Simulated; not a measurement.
**Molecular dynamics of K$_{4}$PH$_{4}$S$_{3}$O$_{16}$, charge -1**

The input (input.yaml):

```yaml
accuracy: low
crystal:
  lattice:
    - [7.461239, 0.0, 0.0]
    - [0.599923, 7.670861, 0.0]
    - [0.288998, 2.526179, 7.290433]
  atoms:
    - { symbol: K, position: [0.14024071, 0.19495899, 0.28839815] }
    - { symbol: K, position: [0.4086561, 0.20559758, 0.72672959] }
    - { symbol: K, position: [0.41562878, 0.66344408, 0.26750655] }
    - { symbol: K, position: [0.82420231, 0.82381629, 0.62935253] }
    - { symbol: H, position: [-0.05890017, 0.43729094, 0.54909265] }
    - { symbol: H, position: [0.17116196, 0.5099854, 0.90623425] }
    - { symbol: H, position: [0.70359912, 0.37154323, -0.02445921] }
    - { symbol: H, position: [0.89352785, 0.94940401, 0.99776591] }
    - { symbol: P, position: [0.96903989, 0.26067828, 0.84338203] }
    - { symbol: S, position: [-0.03198905, 0.65941957, 0.25774921] }
    - { symbol: S, position: [0.35817445, 0.73813895, 0.76366821] }
    - { symbol: S, position: [0.58399375, 0.16358164, 0.26857886] }
    - { symbol: O, position: [0.04214266, 0.36776488, 0.61821105] }
    - { symbol: O, position: [0.15081648, 0.17912235, 0.93933216] }
    - { symbol: O, position: [0.09181604, 0.50953309, 0.21371707] }
    - { symbol: O, position: [0.04067028, 0.73223544, 0.39615848] }
    - { symbol: O, position: [0.18049883, 0.83619646, 0.70436647] }
    - { symbol: O, position: [0.30860934, 0.52397736, 0.86320289] }
    - { symbol: O, position: [0.51438504, -0.00630519, 0.24889731] }
    - { symbol: O, position: [0.48651628, 0.71171376, 0.62219405] }
    - { symbol: O, position: [0.45309995, 0.24766341, 0.38255196] }
    - { symbol: O, position: [0.44940916, 0.82727791, 0.8742463] }
    - { symbol: O, position: [0.57936375, 0.30798755, 0.08432758] }
    - { symbol: O, position: [0.76037671, 0.12107874, 0.34433045] }
    - { symbol: O, position: [0.83785633, 0.12603007, 0.84455909] }
    - { symbol: O, position: [0.8692825, 0.43162941, 0.90335103] }
    - { symbol: O, position: [0.94681186, 0.82156357, 0.07213384] }
    - { symbol: O, position: [0.80884003, 0.56156142, 0.3537515] }
total_charge: -1
basis:
  ecutwfc: 420.0
kpoints:
  mp_grid: { grid: [1, 1, 1] }
hamiltonian:
  xc: pbe
scf:
  occupations: { method: fermi_dirac, width: 0.05 }
  lower_state_search: "off"
md:
  timestep: 0.5
  n_steps: 320
  ensemble: nvt_nose_hoover
  temperature: 2400.0
  initial_velocities: maxwell_boltzmann
  seed: 444849
  nose_hoover: { tau: 200.0, chain_length: 3 }
```

Run as:

```bash
$ dft run input.yaml --threads 1 --pin off --max-ram 3072MiB --backend cpu --events-out ev --progress --plain --runs-dir out
```

It goes on from the last frame of an earlier run, with new velocities.

Output, in part (step lines):

```
md step     0: t =     0.00 fs  T =  2400.0 K  F+E_penalty+E_count = -18754.79427893 eV  E_kin = 8.376048 eV  conserved = -18746.41823100 eV  (10 SCF iters)
md step     1: t =     0.50 fs  T =  2434.5 K  F+E_penalty+E_count = -18754.91560842 eV  E_kin = 8.496341 eV  conserved = -18746.41926760 eV  (9 SCF iters)
md step     2: t =     1.00 fs  T =  2466.8 K  F+E_penalty+E_count = -18755.02906650 eV  E_kin = 8.609040 eV  conserved = -18746.42002489 eV  (9 SCF iters)
md step     3: t =     1.50 fs  T =  2493.2 K  F+E_penalty+E_count = -18755.12204836 eV  E_kin = 8.701405 eV  conserved = -18746.42063713 eV  (9 SCF iters)
md step     4: t =     2.00 fs  T =  2510.9 K  F+E_penalty+E_count = -18755.18444620 eV  E_kin = 8.763190 eV  conserved = -18746.42124088 eV  (9 SCF iters)
md step     5: t =     2.50 fs  T =  2517.3 K  F+E_penalty+E_count = -18755.20715195 eV  E_kin = 8.785383 eV  conserved = -18746.42173938 eV  (5 SCF iters)
md step     6: t =     3.00 fs  T =  2510.6 K  F+E_penalty+E_count = -18755.18390232 eV  E_kin = 8.762112 eV  conserved = -18746.42174118 eV  (4 SCF iters)
md step     7: t =     3.50 fs  T =  2491.7 K  F+E_penalty+E_count = -18755.11711518 eV  E_kin = 8.696222 eV  conserved = -18746.42082044 eV  (4 SCF iters)
[... lines left out ...]
md step   320: t =   160.00 fs  T =  1918.9 K  F+E_penalty+E_count = -18752.30384671 eV  E_kin = 6.696960 eV  conserved = -18746.41727340 eV  (8 SCF iters)
```

The steps, from the saved trajectory:

| time (fs) | T (K) | potential energy less start (eV) | conserved less start (meV/atom) |
| --- | --- | --- | --- |
| 0.0 | 2400 | 0.000 | 0.00 |
| 5.0 | 2418 | -0.061 | 0.00 |
| 10.0 | 2035 | 1.276 | 0.09 |
| 15.0 | 2010 | 1.361 | -0.01 |
| 20.0 | 1947 | 1.581 | -0.09 |
| 25.0 | 1801 | 2.096 | -0.03 |
| 30.0 | 1990 | 1.442 | -0.08 |
| 35.0 | 2140 | 0.925 | -0.10 |
| 40.0 | 2202 | 0.719 | -0.09 |
| 45.0 | 1952 | 1.605 | 0.01 |
| 50.0 | 1857 | 1.945 | -0.01 |
| 55.0 | 1889 | 1.849 | 0.05 |
| 60.0 | 2002 | 1.455 | -0.39 |
| 65.0 | 1990 | 1.521 | -0.07 |
| 70.0 | 2058 | 1.302 | -0.12 |
| 75.0 | 1898 | 1.877 | -0.21 |
| 80.0 | 1470 | 3.400 | 0.11 |
| 85.0 | 1619 | 2.890 | -0.13 |
| 90.0 | 1727 | 2.542 | -0.06 |
| 95.0 | 1740 | 2.524 | 0.00 |
| 100.0 | 1589 | 3.085 | 0.16 |
| 105.0 | 1617 | 3.015 | 0.03 |
| 110.0 | 1681 | 2.823 | 0.05 |
| 115.0 | 1954 | 1.907 | -0.09 |
| 120.0 | 1897 | 2.152 | -0.08 |
| 125.0 | 1837 | 2.408 | 0.01 |
| 130.0 | 2019 | 1.819 | -0.09 |
| 135.0 | 1815 | 2.581 | -0.10 |
| 140.0 | 1652 | 3.199 | -0.05 |
| 145.0 | 1648 | 3.260 | -0.10 |
| 150.0 | 1627 | 3.387 | 0.05 |
| 155.0 | 1853 | 2.651 | -0.06 |
| 160.0 | 1919 | 2.490 | 0.03 |

All steps were run. The conserved energy stayed within 0.4 meV per atom of its start (net change 0.034 meV per atom), so the integration is sound. The mean temperature of the second half is 27 % below the set value. A run of 0.16 ps of so small a system gives no equilibrium averages. Limits of this set-up: coarse k mesh, low accuracy level, charged cell in a uniform background, uncorrected.

Mean squared displacements from the first frame to the last, about the centre of mass: K 2.44 Å², H 1.16 Å², P 0.57 Å², S 0.52 Å², O 1.29 Å².

Last frame:

```xyz
28
Lattice="7.4612 0.0000 0.0000 0.5999 7.6709 0.0000 0.2890 2.5262 7.2904" Properties=species:S:1:pos:R:3
K -0.137 1.574 3.002
K 3.357 4.065 6.349
K 4.959 6.198 2.404
K 8.111 6.904 4.930
H 0.124 4.442 3.233
H 2.131 7.335 7.476
H 4.649 3.161 0.227
H 7.632 9.476 6.428
P 7.448 3.772 5.512
S 0.235 5.551 1.112
S 3.677 8.050 5.552
S 3.842 2.156 2.254
O 0.671 4.108 4.038
O 0.859 4.370 6.763
O 1.258 4.445 0.908
O 0.874 6.804 1.425
O 2.895 9.015 4.791
O 3.017 6.633 5.449
O 2.533 1.528 2.018
O 5.043 7.924 5.029
O 3.949 3.152 3.313
O 3.668 8.536 6.992
O 3.960 3.263 0.909
O 4.985 1.203 2.239
O 7.426 2.294 5.384
O 6.095 4.293 5.775
O 6.790 5.822 -0.036
O 6.899 4.966 2.237
```

The run took 14 min on 1 thread of Intel(R) Xeon(R) Platinum 8259CL CPU @ 2.50GHz (Skylake/Cascade Lake) (shared host), peak memory 0.58 GiB.
